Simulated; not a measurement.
# GaAsH2 (triplet): PBE, r2SCAN, PBE0, B3LYP, wB97M-V over vertical spin and charge gaps, cc-pVTZ, part 2 of 3

Gaussian basis; cc-pVTZ, all electrons in the functionals. Earlier steps stand in the parts before.

### Step 13. PBE0, charge 0, singlet

File in.yaml:

```yaml
crystal:
  periodic: [false, false, false]
  atoms:
    - {symbol: Ga, position_ang: [0.000000, 0.000000, 1.226035]}
    - {symbol: As, position_ang: [0.000000, 0.000000, -1.195022]}
    - {symbol: H, position_ang: [0.000000, 1.363635, 2.009104]}
    - {symbol: H, position_ang: [0.000000, -1.363635, 2.009104]}
basis:
  gaussian: {orbitals: cc-pVTZ}
magnetization: {spin_polarized: true, initial_magnetization: 0}
hamiltonian: {xc: {name: PBE0}}
output: {forces: true, orbitals: {seedname: orbitals}}
```

On the command line:

```
dft run in.yaml --threads 1 --pin off --events-out ev --progress --plain --max-ram 4096MiB --backend cpu
```

Standard output:

```text
Functional definition: PBE0
  name "PBE0"
  cite "Adamo & Barone, J. Chem. Phys. 110, 6158 (1999) doi:10.1063/1.478522"
  cite "Perdew, Burke & Ernzerhof, Phys. Rev. Lett. 77, 3865 (1996) doi:10.1103/PhysRevLett.77.3865"
  parent pbe
  parameter a = 0.25
  parameter kappa = 0.804
  parameter beta = 0.06672455060314922
  exchange = (1 - a)*pbe_x(kappa = kappa, mu = beta*pi^2/3) + a*exact_x
  correlation = pbe_c(beta = beta)
723 factors; integrals over basis functions are off by at most 1.4e-3 eV
mean field evaluation 1: about -113236.9789 eV, gradient 1.3e1 eV
mean field evaluation 2: about -113237.2087 eV, gradient 1.0e1 eV
mean field evaluation 4: about -113237.5323 eV, gradient 6.6e-1 eV
mean field evaluation 8: about -113237.5454 eV, gradient 6.5e-3 eV
mean field evaluation 16: about -113237.6715 eV, gradient 8.2e-1 eV
mean field evaluation 32: about -113238.1469 eV, gradient 4.6e-6 eV
mean field evaluation 64: about -113238.1155 eV, gradient 3.7e-1 eV
mean field -113238.14692804 eV, -4161.4251440326 hartree, gradient 2.9e-7 eV, S^2 0.961833; 8 other end points of the search recorded, 0 dependent functions left out
the calculation of the forces begins
reference -113238.14695664 eV, -4161.4251450838 hartree; 33, 33 occupied and 81, 81 virtual orbitals, 723 factors
Total energy: -113238.14695664 eV, -4161.4251450838 hartree
Atom 0 at     0.000000     0.000000     1.226035 Å, force     0.000000    -0.000000    -0.127949 eV/Å
Atom 1 at     0.000000     0.000000    -1.195022 Å, force    -0.000000     0.000000     0.207255 eV/Å
Atom 2 at     0.000000     1.363635     2.009104 Å, force     0.000000    -0.019590    -0.039653 eV/Å
Atom 3 at     0.000000    -1.363635     2.009104 Å, force    -0.000000     0.019590    -0.039653 eV/Å
Dipole moment:    -0.000000    -0.000000     0.056891 e Å
```

Wall time 31 s (1 thread of AMD EPYC 7R13, shared host); peak memory 0.36 GiB.

From the report: ⟨S²⟩ of the determinant 0.962 (pure singlet: 0.00). The determinant is far from a pure spin state, so its energy mixes those of several spin states (harmless only where they are near-degenerate, as at dissociation).

From charge 0, triplet: +26.6 kJ/mol.

The fields below are evaluated on a grid from the run's orbitals.

Frontier orbitals at PBE0/cc-pVTZ (alpha spin), with the share of their density that lies nearest to each atom:

| orbital | energy (eV) | lies on |
| --- | --- | --- |
| HOMO | -6.78 | As2 88 %; Ga1 6 % |
| LUMO | -3.67 | As2 84 %; Ga1 10 % |

ELF in a plane through or near 4 of the atoms.

Ten even steps from ' ' (0.00) to '@' (1.00):
```
                                                        
                                                        
                              ::--::..                  
                          ..++%%@@@@%%**..              
                          --##@@@@@@@@@@==..            
        ::::::::....      ++@@@@@@@@@@@@%%--            
    ..--++++++++----::..::++%%@@@@@@@@@@@@++            
  ..==**####**++==++++==----==%%@@@@@@@@##--            
  ::**##%%##::::::--****::::--::--##%%##--..            
  ::**%%%%++++++++::++++..****++::::--::                
  ::**%%%%++++**++::++++..**++**::::--::                
  ::**##%%##::--::--****::::--::--##%%##--..            
  ..==**####**++====++==----==##@@@@@@@@##--            
    ..--++++++++----::....++%%@@@@@@@@@@@@++            
        ::::::::....      ++@@@@@@@@@@@@%%--            
                          --##@@@@@@@@@@==..            
                          ..++@@@@@@%%**..              
                              ::----..                  
                                                        
                                                        
```
The map spans 9.6 Å across and 7.9 Å up, centred on the molecule. Atoms in the plane (x, y in Å): Ga1 (0.2, 0.0), As2 (-2.2, 0.0), H3 (1.0, 1.4), H4 (1.0, -1.4).

On the surface of density 0.002 e/bohr³ the electrostatic potential runs from -0.16 V near As2 to 2.41 V near Ga1.

The spin density lies nearest to As2 93 % (both signs).

### Step 14. PBE0, charge 0, quintet

in.yaml: that of step 13 with these lines changed.

```diff
@@ -9,4 +9,4 @@
   gaussian: {orbitals: cc-pVTZ}
-magnetization: {spin_polarized: true, initial_magnetization: 0}
+magnetization: {spin_polarized: true, initial_magnetization: 4}
 hamiltonian: {xc: {name: PBE0}}
-output: {forces: true, orbitals: {seedname: orbitals}}
+output: {orbitals: {seedname: orbitals}}
```

On the command line:

```
dft run in.yaml --threads 2 --pin off --events-out ev --progress --plain --max-ram 24576MiB --backend cuda --devices 0, --max-vram 18GiB
```

Standard output (excerpt; [...] marks lines left out):

```text
Functional definition: PBE0
  name "PBE0"
  cite "Adamo & Barone, J. Chem. Phys. 110, 6158 (1999) doi:10.1063/1.478522"
  cite "Perdew, Burke & Ernzerhof, Phys. Rev. Lett. 77, 3865 (1996) doi:10.1103/PhysRevLett.77.3865"
  parent pbe
[...]
723 factors; integrals over basis functions are off by at most 1.4e-3 eV
[...]
mean field -113234.74487492 eV, -4161.3001208866 hartree, gradient 4.2e-5 eV, S^2 6.003163; 2 other end points of the search recorded, 0 dependent functions left out
reference -113234.74490689 eV, -4161.3001220613 hartree; 35, 31 occupied and 79, 83 virtual orbitals, 723 factors
Total energy: -113234.74490689 eV, -4161.3001220613 hartree
```

Run time: 4.6 s. Hardware: 1 × H100 (card shared with other runs) with 2 threads of AMD EPYC 7R13, shared host; peak host memory 0.77 GiB.

From the report: ⟨S²⟩ of the determinant 6.003 (pure quintet: 6.00).

From charge 0, triplet: +354.9 kJ/mol.

### Step 15. PBE0, charge 1, doublet

in.yaml: that of step 14 with these lines changed.

```diff
@@ -9,4 +9,5 @@
   gaussian: {orbitals: cc-pVTZ}
-magnetization: {spin_polarized: true, initial_magnetization: 4}
+total_charge: 1
+magnetization: {spin_polarized: true, initial_magnetization: 1}
 hamiltonian: {xc: {name: PBE0}}
-output: {orbitals: {seedname: orbitals}}
+output: {forces: true, orbitals: {seedname: orbitals}}
```

Launched as before.

Standard output:

```text
Functional definition: PBE0
  name "PBE0"
  cite "Adamo & Barone, J. Chem. Phys. 110, 6158 (1999) doi:10.1063/1.478522"
  cite "Perdew, Burke & Ernzerhof, Phys. Rev. Lett. 77, 3865 (1996) doi:10.1103/PhysRevLett.77.3865"
  parent pbe
  parameter a = 0.25
  parameter kappa = 0.804
  parameter beta = 0.06672455060314922
  exchange = (1 - a)*pbe_x(kappa = kappa, mu = beta*pi^2/3) + a*exact_x
  correlation = pbe_c(beta = beta)
723 factors; integrals over basis functions are off by at most 1.4e-3 eV
mean field evaluation 1: about -113228.4821 eV, gradient 1.1e1 eV
mean field evaluation 2: about -113225.9611 eV, gradient 1.8e1 eV
mean field evaluation 4: about -113229.3833 eV, gradient 1.3e0 eV
mean field evaluation 8: about -113229.4005 eV, gradient 3.6e-2 eV
mean field evaluation 16: about -113229.4007 eV, gradient 1.1e-4 eV
mean field evaluation 32: about -113229.3389 eV, gradient 1.4e0 eV
mean field evaluation 64: about -113229.1199 eV, gradient 6.9e-1 eV
mean field -113229.41881460 eV, -4161.1043917800 hartree, gradient 2.0e-5 eV, S^2 1.014475; 8 other end points of the search recorded, 0 dependent functions left out
the calculation of the forces begins
reference -113229.41884448 eV, -4161.1043928778 hartree; 33, 32 occupied and 81, 82 virtual orbitals, 723 factors
WARN: the results are in doubt because the forces break the atoms' symmetry
Total energy: -113229.41884448 eV, -4161.1043928778 hartree
Atom 0 at     0.000000     0.000000     1.226035 Å, force    -0.000000     0.109232     1.025164 eV/Å
Atom 1 at     0.000000     0.000000    -1.195022 Å, force     0.000000    -0.023982    -0.279809 eV/Å
Atom 2 at     0.000000     1.363635     2.009104 Å, force    -0.000000    -0.029240    -0.375866 eV/Å
Atom 3 at     0.000000    -1.363635     2.009104 Å, force    -0.000000    -0.056011    -0.369489 eV/Å
Dipole moment:     0.000000    -0.011449    -0.172579 e Å
In doubt: the forces break the atoms' symmetry
```

It took 12 s on 1 × H100 (card shared with other runs) with 2 threads of AMD EPYC 7R13, shared host; peak host memory 0.79 GiB.

From the report: ⟨S²⟩ of the determinant 1.014 (pure doublet: 0.75). The program marks this result as in doubt; its last lines say why.

From charge 0, triplet: +868.8 kJ/mol.

### Step 16. PBE0, charge 1, quartet

in.yaml: that of step 15 with these lines changed.

```diff
@@ -10,3 +10,3 @@
 total_charge: 1
-magnetization: {spin_polarized: true, initial_magnetization: 1}
+magnetization: {spin_polarized: true, initial_magnetization: 3}
 hamiltonian: {xc: {name: PBE0}}
```

Launched as before.

Standard output:

```text
Functional definition: PBE0
  name "PBE0"
  cite "Adamo & Barone, J. Chem. Phys. 110, 6158 (1999) doi:10.1063/1.478522"
  cite "Perdew, Burke & Ernzerhof, Phys. Rev. Lett. 77, 3865 (1996) doi:10.1103/PhysRevLett.77.3865"
  parent pbe
  parameter a = 0.25
  parameter kappa = 0.804
  parameter beta = 0.06672455060314922
  exchange = (1 - a)*pbe_x(kappa = kappa, mu = beta*pi^2/3) + a*exact_x
  correlation = pbe_c(beta = beta)
723 factors; integrals over basis functions are off by at most 1.4e-3 eV
mean field evaluation 1: about -113228.7355 eV, gradient 1.1e1 eV
mean field evaluation 2: about -113229.0743 eV, gradient 7.5e0 eV
mean field evaluation 4: about -113229.2799 eV, gradient 3.8e-1 eV
mean field evaluation 8: about -113229.2946 eV, gradient 9.0e-3 eV
mean field evaluation 16: about -113229.2946 eV, gradient 3.4e-5 eV
mean field -113229.29458420 eV, -4161.0998263970 hartree, gradient 3.4e-5 eV, S^2 3.753582; 0 other end points of the search recorded, 0 dependent functions left out
the calculation of the forces begins
reference -113229.29461542 eV, -4161.0998275442 hartree; 34, 31 occupied and 80, 83 virtual orbitals, 723 factors
Total energy: -113229.29461542 eV, -4161.0998275442 hartree
Atom 0 at     0.000000     0.000000     1.226035 Å, force     0.000000    -0.000000     2.481511 eV/Å
Atom 1 at     0.000000     0.000000    -1.195022 Å, force    -0.000000     0.000000    -1.065875 eV/Å
Atom 2 at     0.000000     1.363635     2.009104 Å, force    -0.000000     0.227786    -0.707818 eV/Å
Atom 3 at     0.000000    -1.363635     2.009104 Å, force    -0.000000    -0.227786    -0.707818 eV/Å
Dipole moment:     0.000000    -0.000000    -0.038682 e Å
```

Run time: 5.5 s. Hardware: 1 × H100 (card shared with other runs) with 2 threads of AMD EPYC 7R13, shared host; peak host memory 0.79 GiB.

From the report: ⟨S²⟩ of the determinant 3.754 (pure quartet: 3.75).

From charge 0, triplet: +880.7 kJ/mol.

### Step 17. B3LYP, charge 0, triplet

in.yaml: that of step 16 with these lines changed.

```diff
@@ -9,5 +9,3 @@
   gaussian: {orbitals: cc-pVTZ}
-total_charge: 1
-magnetization: {spin_polarized: true, initial_magnetization: 3}
-hamiltonian: {xc: {name: PBE0}}
-output: {forces: true, orbitals: {seedname: orbitals}}
+magnetization: {spin_polarized: true, initial_magnetization: 2}
+hamiltonian: {xc: {name: B3LYP}}
```

Same command.

Standard output (excerpt; [...] marks lines left out):

```text
Functional definition: B3LYP
  name "B3LYP"
  cite "Stephens, Devlin, Chabalowski & Frisch, J. Phys. Chem. 98, 11623 (1994) doi:10.1021/j100096a001"
  cite "Becke, Phys. Rev. A 38, 3098 (1988) doi:10.1103/PhysRevA.38.3098"
  cite "Lee, Yang & Parr, Phys. Rev. B 37, 785 (1988) doi:10.1103/PhysRevB.37.785"
  cite "Vosko, Wilk & Nusair, Can. J. Phys. 58, 1200 (1980) doi:10.1139/p80-159"
[...]
723 factors; integrals over basis functions are off by at most 1.4e-3 eV
[...]
mean field -113255.32887776 eV, -4162.0565690386 hartree, gradient 4.2e-5 eV, S^2 2.003637; 1 other end points of the search recorded, 0 dependent functions left out
reference -113255.32911015 eV, -4162.0565775787 hartree; 34, 32 occupied and 80, 82 virtual orbitals, 723 factors
Total energy: -113255.32911015 eV, -4162.0565775787 hartree
```

Run time: 9 s. Hardware: 1 × H100 (card shared with other runs) with 2 threads of AMD EPYC 7R13, shared host; peak host memory 0.78 GiB.

From the report: ⟨S²⟩ of the determinant 2.004 (pure triplet: 2.00).

### Step 18. B3LYP, charge 0, singlet

in.yaml: that of step 17 with these lines changed.

```diff
@@ -9,3 +9,3 @@
   gaussian: {orbitals: cc-pVTZ}
-magnetization: {spin_polarized: true, initial_magnetization: 2}
+magnetization: {spin_polarized: true, initial_magnetization: 0}
 hamiltonian: {xc: {name: B3LYP}}
```

On the command line:

```
dft run in.yaml --threads 1 --pin off --events-out ev --progress --plain --max-ram 4096MiB --backend cpu
```

Standard output (excerpt; [...] marks lines left out):

```text
Functional definition: B3LYP
  name "B3LYP"
  cite "Stephens, Devlin, Chabalowski & Frisch, J. Phys. Chem. 98, 11623 (1994) doi:10.1021/j100096a001"
  cite "Becke, Phys. Rev. A 38, 3098 (1988) doi:10.1103/PhysRevA.38.3098"
  cite "Lee, Yang & Parr, Phys. Rev. B 37, 785 (1988) doi:10.1103/PhysRevB.37.785"
  cite "Vosko, Wilk & Nusair, Can. J. Phys. 58, 1200 (1980) doi:10.1139/p80-159"
[...]
723 factors; integrals over basis functions are off by at most 1.4e-3 eV
[...]
mean field -113255.13198795 eV, -4162.0493334714 hartree, gradient 6.3e-6 eV, S^2 0.945396; 9 other end points of the search recorded, 0 dependent functions left out
reference -113255.13221769 eV, -4162.0493419144 hartree; 33, 33 occupied and 81, 81 virtual orbitals, 723 factors
Total energy: -113255.13221769 eV, -4162.0493419144 hartree
```

It took 28 s on 1 thread of AMD EPYC 7R13, shared host; peak memory 0.37 GiB.

From the report: ⟨S²⟩ of the determinant 0.945 (pure singlet: 0.00). The determinant is far from a pure spin state, so its energy mixes those of several spin states (harmless only where they are near-degenerate, as at dissociation).

From charge 0, triplet: +19.0 kJ/mol.

### Step 19. B3LYP, charge 0, quintet

in.yaml: that of step 18 with these lines changed.

```diff
@@ -9,3 +9,3 @@
   gaussian: {orbitals: cc-pVTZ}
-magnetization: {spin_polarized: true, initial_magnetization: 0}
+magnetization: {spin_polarized: true, initial_magnetization: 4}
 hamiltonian: {xc: {name: B3LYP}}
```

On the command line:

```
dft run in.yaml --threads 2 --pin off --events-out ev --progress --plain --max-ram 24576MiB --backend cuda --devices 0, --max-vram 18GiB
```

Standard output (excerpt; [...] marks lines left out):

```text
Functional definition: B3LYP
  name "B3LYP"
  cite "Stephens, Devlin, Chabalowski & Frisch, J. Phys. Chem. 98, 11623 (1994) doi:10.1021/j100096a001"
  cite "Becke, Phys. Rev. A 38, 3098 (1988) doi:10.1103/PhysRevA.38.3098"
  cite "Lee, Yang & Parr, Phys. Rev. B 37, 785 (1988) doi:10.1103/PhysRevB.37.785"
  cite "Vosko, Wilk & Nusair, Can. J. Phys. 58, 1200 (1980) doi:10.1139/p80-159"
[...]
723 factors; integrals over basis functions are off by at most 1.4e-3 eV
[...]
mean field -113251.50895024 eV, -4161.9161892914 hartree, gradient 4.3e-5 eV, S^2 6.002579; 2 other end points of the search recorded, 0 dependent functions left out
reference -113251.50918107 eV, -4161.9161977744 hartree; 35, 31 occupied and 79, 83 virtual orbitals, 723 factors
Total energy: -113251.50918107 eV, -4161.9161977744 hartree
```

Wall time 4.2 s (1 × H100 (card shared with other runs) with 2 threads of AMD EPYC 7R13, shared host); peak host memory 0.77 GiB.

From the report: ⟨S²⟩ of the determinant 6.003 (pure quintet: 6.00).

From charge 0, triplet: +368.6 kJ/mol.

### Step 20. B3LYP, charge 1, doublet

in.yaml: that of step 19 with these lines changed.

```diff
@@ -9,3 +9,4 @@
   gaussian: {orbitals: cc-pVTZ}
-magnetization: {spin_polarized: true, initial_magnetization: 4}
+total_charge: 1
+magnetization: {spin_polarized: true, initial_magnetization: 1}
 hamiltonian: {xc: {name: B3LYP}}
```

The command is unchanged.

Standard output (excerpt; [...] marks lines left out):

```text
Functional definition: B3LYP
  name "B3LYP"
  cite "Stephens, Devlin, Chabalowski & Frisch, J. Phys. Chem. 98, 11623 (1994) doi:10.1021/j100096a001"
  cite "Becke, Phys. Rev. A 38, 3098 (1988) doi:10.1103/PhysRevA.38.3098"
  cite "Lee, Yang & Parr, Phys. Rev. B 37, 785 (1988) doi:10.1103/PhysRevB.37.785"
  cite "Vosko, Wilk & Nusair, Can. J. Phys. 58, 1200 (1980) doi:10.1139/p80-159"
[...]
723 factors; integrals over basis functions are off by at most 1.4e-3 eV
[...]
mean field -113246.41061232 eV, -4161.7288288285 hartree, gradient 5.5e-6 eV, S^2 0.894136; 7 other end points of the search recorded, 0 dependent functions left out
reference -113246.41083765 eV, -4161.7288371092 hartree; 33, 32 occupied and 81, 82 virtual orbitals, 723 factors
Total energy: -113246.41083765 eV, -4161.7288371092 hartree
```

It took 9 s on 1 × H100 (card shared with other runs) with 2 threads of AMD EPYC 7R13, shared host; peak host memory 0.78 GiB.

From the report: ⟨S²⟩ of the determinant 0.894 (pure doublet: 0.75).

From charge 0, triplet: +860.5 kJ/mol.

### Step 21. B3LYP, charge 1, quartet

in.yaml: that of step 20 with these lines changed.

```diff
@@ -10,3 +10,3 @@
 total_charge: 1
-magnetization: {spin_polarized: true, initial_magnetization: 1}
+magnetization: {spin_polarized: true, initial_magnetization: 3}
 hamiltonian: {xc: {name: B3LYP}}
```

Launched as before.

Standard output (excerpt; [...] marks lines left out):

```text
Functional definition: B3LYP
  name "B3LYP"
  cite "Stephens, Devlin, Chabalowski & Frisch, J. Phys. Chem. 98, 11623 (1994) doi:10.1021/j100096a001"
  cite "Becke, Phys. Rev. A 38, 3098 (1988) doi:10.1103/PhysRevA.38.3098"
  cite "Lee, Yang & Parr, Phys. Rev. B 37, 785 (1988) doi:10.1103/PhysRevB.37.785"
  cite "Vosko, Wilk & Nusair, Can. J. Phys. 58, 1200 (1980) doi:10.1139/p80-159"
[...]
723 factors; integrals over basis functions are off by at most 1.4e-3 eV
[...]
mean field -113246.10959009 eV, -4161.7177664657 hartree, gradient 2.1e-5 eV, S^2 3.753464; 0 other end points of the search recorded, 0 dependent functions left out
reference -113246.10981498 eV, -4161.7177747305 hartree; 34, 31 occupied and 80, 83 virtual orbitals, 723 factors
Total energy: -113246.10981498 eV, -4161.7177747305 hartree
```

Run time: 4.8 s. Hardware: 1 × H100 (card shared with other runs) with 2 threads of AMD EPYC 7R13, shared host; peak host memory 0.77 GiB.

From the report: ⟨S²⟩ of the determinant 3.753 (pure quartet: 3.75).

From charge 0, triplet: +889.5 kJ/mol.

### Step 22. wB97M-V, charge 0, triplet

in.yaml: that of step 21 with these lines changed.

```diff
@@ -9,4 +9,4 @@
   gaussian: {orbitals: cc-pVTZ}
-total_charge: 1
-magnetization: {spin_polarized: true, initial_magnetization: 3}
-hamiltonian: {xc: {name: B3LYP}}
+magnetization: {spin_polarized: true, initial_magnetization: 2}
+hamiltonian: {xc: {name: wB97M-V}}
+output: {forces: true, orbitals: {seedname: orbitals}}
```

The command is unchanged.

Standard output:

```text
Functional definition: wB97M-V
  name "wB97M-V"
  cite "Mardirossian & Head-Gordon, J. Chem. Phys. 144, 214110 (2016) doi:10.1063/1.4952647"
  cite "Becke, J. Chem. Phys. 107, 8554 (1997) doi:10.1063/1.475007"
  cite "Vydrov & Van Voorhis, J. Chem. Phys. 133, 244103 (2010) doi:10.1063/1.3521275"
  # Of w^i u^j: cxij and so on, Table III.
  parameter omega = 0.3/bohr
  parameter cx = 0.15
  parameter cx01 = 1.007
  parameter cx10 = 0.259
  parameter css00 = 0.443
  parameter css04 = -1.437
  parameter css10 = -4.535
  parameter css20 = -3.390
  parameter css43 = 4.278
  parameter cos00 = 1.000
  parameter cos10 = 1.358
  parameter cos20 = 2.924
  parameter cos21 = -8.812
  parameter cos60 = -1.390
  parameter cos61 = 9.142
  parameter b = 6.0
  parameter c = 0.01
  gx(w, u) = 1 - cx + cx01*u + cx10*w
  gss(w, u) = css00 + css04*u^4 + css10*w + css20*w^2 + css43*w^4*u^3
  gos(w, u) = cos00 + cos10*w + (cos20 + cos21*u)*w^2 + (cos60 + cos61*u)*w^6
  exchange = spin_sum(e_x_unif_sr(omega)*gx(b97_w, b97_u_x)) + cx*exact_x_sr(omega) + exact_x_lr(omega)
  correlation = spin_sum(e_c_pw_mod_same_spin*gss(b97_w, b97_u_same))
      + integral(e_c_pw_mod_opposite_spin*gos(b97_w_opposite, b97_u_opposite)) + vv10(b, c)
723 factors; integrals over basis functions are off by at most 1.4e-3 eV
183 factors; integrals over basis functions are off by at most 4.3e-5 eV
mean field evaluation 1: about -113245.8029 eV, gradient 1.1e1 eV
mean field evaluation 2: about -113246.1634 eV, gradient 8.3e0 eV
mean field evaluation 4: about -113246.3394 eV, gradient 3.4e-1 eV
mean field evaluation 8: about -113246.3501 eV, gradient 1.5e-2 eV
mean field evaluation 16: about -113246.3501 eV, gradient 5.1e-5 eV
mean field -113246.35011638 eV, -4161.7266056437 hartree, gradient 5.1e-5 eV, S^2 2.004188; 1 other end points of the search recorded, 0 dependent functions left out
the calculation of the forces begins
reference -113246.35015957 eV, -4161.7266072311 hartree; 34, 32 occupied and 80, 82 virtual orbitals, 723 factors
Total energy: -113246.35015957 eV, -4161.7266072311 hartree
Atom 0 at     0.000000     0.000000     1.226035 Å, force    -0.000000     0.000000     0.076939 eV/Å
Atom 1 at     0.000000     0.000000    -1.195022 Å, force     0.000000    -0.000000     0.084195 eV/Å
Atom 2 at     0.000000     1.363635     2.009104 Å, force     0.000000    -0.127527    -0.080567 eV/Å
Atom 3 at     0.000000    -1.363635     2.009104 Å, force     0.000000     0.127527    -0.080567 eV/Å
Dipole moment:    -0.000000    -0.000000     0.068913 e Å
```

Wall time 13 s (1 × H100 (card shared with other runs) with 2 threads of AMD EPYC 7R13, shared host); peak host memory 0.86 GiB.

From the report: ⟨S²⟩ of the determinant 2.004 (pure triplet: 2.00).

[end of part 2 of 3]
